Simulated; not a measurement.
**Molecular dynamics of K7Hf8O24, charge -1**

Input file:

```yaml
crystal:
  lattice:
    - [8.439467, 0.0, 0.0]
    - [0.0, 8.439467, 0.0]
    - [0.0, 0.0, 8.439467]
  atoms:
    - { symbol: K, position: [0.24710116, 0.26568432, 0.24238036] }
    - { symbol: Hf, position: [0.03771755, 0.05166371, -0.00622673] }
    - { symbol: O, position: [0.26215359, 0.02177798, -0.0183635] }
    - { symbol: O, position: [-0.00672514, 0.26735293, 0.03366586] }
    - { symbol: O, position: [0.00749768, -0.00386875, 0.24769703] }
    - { symbol: Hf, position: [-0.00907161, 0.01305162, 0.48166331] }
    - { symbol: O, position: [0.23159349, -0.04917221, 0.44104834] }
    - { symbol: O, position: [-0.0003844, 0.25852278, 0.52604952] }
    - { symbol: O, position: [0.02049249, 0.0230018, 0.76426012] }
    - { symbol: K, position: [0.23200556, 0.71505084, 0.25820264] }
    - { symbol: Hf, position: [-0.00873981, 0.51401364, 0.01744955] }
    - { symbol: O, position: [0.23934708, 0.53048022, 0.01639968] }
    - { symbol: O, position: [0.00027504, 0.75666888, -0.01554492] }
    - { symbol: O, position: [-0.01015677, 0.54112647, 0.27871317] }
    - { symbol: K, position: [0.2660203, 0.74372814, 0.75394401] }
    - { symbol: Hf, position: [0.01472846, 0.54248739, 0.50460306] }
    - { symbol: O, position: [0.25010817, 0.51826145, 0.50622733] }
    - { symbol: O, position: [-0.02303741, 0.75506976, 0.54118492] }
    - { symbol: O, position: [-0.03852609, 0.51964304, 0.76119979] }
    - { symbol: K, position: [0.74571441, 0.25931967, 0.30758579] }
    - { symbol: Hf, position: [0.51027361, 0.00367338, -0.00741634] }
    - { symbol: O, position: [0.7633418, -0.00329416, 0.05623488] }
    - { symbol: O, position: [0.48120134, 0.2805919, -0.0298688] }
    - { symbol: O, position: [0.5038069, 0.03864161, 0.23292738] }
    - { symbol: K, position: [0.74976006, 0.25477161, 0.74916099] }
    - { symbol: Hf, position: [0.46150717, 0.00737593, 0.51120668] }
    - { symbol: O, position: [0.73340121, 0.00580871, 0.47377644] }
    - { symbol: O, position: [0.50971727, 0.26544278, 0.47041814] }
    - { symbol: O, position: [0.49824556, -0.0035603, 0.74073237] }
    - { symbol: K, position: [0.71452353, 0.72738583, 0.28619198] }
    - { symbol: Hf, position: [0.49863499, 0.52252575, -0.00792899] }
    - { symbol: O, position: [0.75501941, 0.46940435, 0.00058258] }
    - { symbol: O, position: [0.48328708, 0.75531463, -0.01820574] }
    - { symbol: O, position: [0.51494243, 0.52569636, 0.24597443] }
    - { symbol: K, position: [0.77178486, 0.78409216, 0.75928835] }
    - { symbol: Hf, position: [0.51036979, 0.5028981, 0.48263288] }
    - { symbol: O, position: [0.74631059, 0.52446091, 0.51120243] }
    - { symbol: O, position: [0.5116866, 0.76946513, 0.52374043] }
    - { symbol: O, position: [0.51541864, 0.51648103, 0.74032742] }
total_charge: -1
basis:
  ecutwfc: 420.0
kpoints:
  mp_grid: { grid: [1, 1, 1] }
hamiltonian:
  xc: lda
scf:
  occupations: { method: fermi_dirac, width: 0.05 }
  lower_state_search: "off"
md:
  timestep: 1
  n_steps: 390
  ensemble: nvt_langevin
  temperature: 2400.0
  initial_velocities: maxwell_boltzmann
  seed: 100977
  friction: 0.05
```

Command:

```bash
$ dft run input.yaml --threads 2 --pin off --max-ram 5120MiB --backend cpu --events-out ev --progress --plain --runs-dir out
```

It goes on from the last frame of an earlier run, with new velocities.

Output, in part (step lines):

```
md step     0: t =     0.00 fs  T =  2338.5 K  F+E_penalty+E_count = -147633.89134236 eV  E_kin = 11.788512 eV  (18 SCF iters)
md step     1: t =     1.00 fs  T =  2378.4 K  F+E_penalty+E_count = -147633.95357620 eV  E_kin = 11.989665 eV  (16 SCF iters)
md step     2: t =     2.00 fs  T =  2110.5 K  F+E_penalty+E_count = -147633.98089582 eV  E_kin = 10.639242 eV  (16 SCF iters)
md step     3: t =     3.00 fs  T =  2271.6 K  F+E_penalty+E_count = -147634.00220509 eV  E_kin = 11.451588 eV  (15 SCF iters)
md step     4: t =     4.00 fs  T =  2337.6 K  F+E_penalty+E_count = -147634.01029626 eV  E_kin = 11.784285 eV  (15 SCF iters)
md step     5: t =     5.00 fs  T =  2354.8 K  F+E_penalty+E_count = -147633.96929298 eV  E_kin = 11.871003 eV  (14 SCF iters)
md step     6: t =     6.00 fs  T =  2345.1 K  F+E_penalty+E_count = -147633.93042052 eV  E_kin = 11.822084 eV  (12 SCF iters)
md step     7: t =     7.00 fs  T =  2307.0 K  F+E_penalty+E_count = -147633.87591846 eV  E_kin = 11.629962 eV  (12 SCF iters)
[... lines left out ...]
```

The steps, from the saved trajectory:

```
time (fs)  T (K)  potential energy less start (eV)
        0   2338                             0.000
       13   2293                             0.816
       26   2156                             1.817
       39   2050                             2.831
       52   2571                             3.201
       65   2252                             2.961
       78   2608                             3.338
       91   2464                             3.953
      104   3128                             2.718
      117   1904                             5.643
      130   2627                             3.353
      143   2066                             5.038
      156   2583                             3.499
      169   2555                             3.417
      182   2381                             3.276
      195   2369                             3.114
      208   1845                             5.382
      221   2727                             4.622
      234   2118                             5.358
      247   2052                             4.996
      260   1884                             5.657
      273   1815                             4.141
      286   2589                             3.351
      299   2152                             3.991
      312   2214                             3.644
      325   2296                             4.126
      338   2340                             5.678
      351   2159                             6.828
      364   2447                             4.888
      377   3149                             2.408
      390   2094                             3.900
```

The run went to its last step. A run of 0.39 ps of so small a system gives no equilibrium averages. Limits of this set-up: coarse k mesh, no spin, though dangling bonds at a vacancy may carry it, a small cell, in which the defect meets its images, a typed lattice constant that wasn't relaxed here, charged cell in a uniform background, uncorrected.

Mean squared displacements from the first frame to the last, about the centre of mass: K 0.30 Å², Hf 0.14 Å², O 0.55 Å².

Last frame:

```xyz
39
Lattice="8.4395 0.0000 0.0000 0.0000 8.4395 0.0000 0.0000 0.0000 8.4395" Properties=species:S:1:pos:R:3
K 2.298 2.196 1.887
Hf 0.204 0.457 -0.046
O 1.993 0.828 -0.137
O 0.183 2.525 0.604
O 0.040 0.379 2.640
Hf 0.104 -0.156 4.660
O 2.097 0.332 3.928
O -0.030 1.704 3.477
O 0.054 0.350 6.436
K 2.320 6.651 2.410
Hf 0.377 4.514 0.065
O 2.476 5.276 0.170
O -0.070 6.456 0.214
O -0.612 4.446 1.604
K 2.205 6.735 6.022
Hf 0.021 4.448 4.224
O 1.969 4.315 3.609
O 0.056 6.369 4.157
O 0.181 4.007 6.320
K 6.254 2.190 2.087
Hf 4.226 0.314 -0.012
O 6.542 0.518 -0.614
O 4.836 2.146 0.195
O 4.236 -0.129 1.995
K 6.185 2.444 6.258
Hf 4.167 0.247 4.093
O 6.530 0.539 4.440
O 4.416 2.215 4.104
O 4.151 -0.155 6.580
K 6.268 6.413 2.346
Hf 4.255 4.572 -0.070
O 5.907 5.713 -0.116
O 4.741 6.530 -0.368
O 4.628 4.101 1.813
K 6.359 5.854 6.033
Hf 4.051 4.111 4.166
O 6.586 4.366 4.394
O 4.424 6.481 4.011
O 4.100 3.884 6.197
```

The run took 30 min on 2 threads of Intel(R) Xeon(R) Platinum 8488C (Sapphire Rapids), on a shared host, peak memory 0.88 GiB.
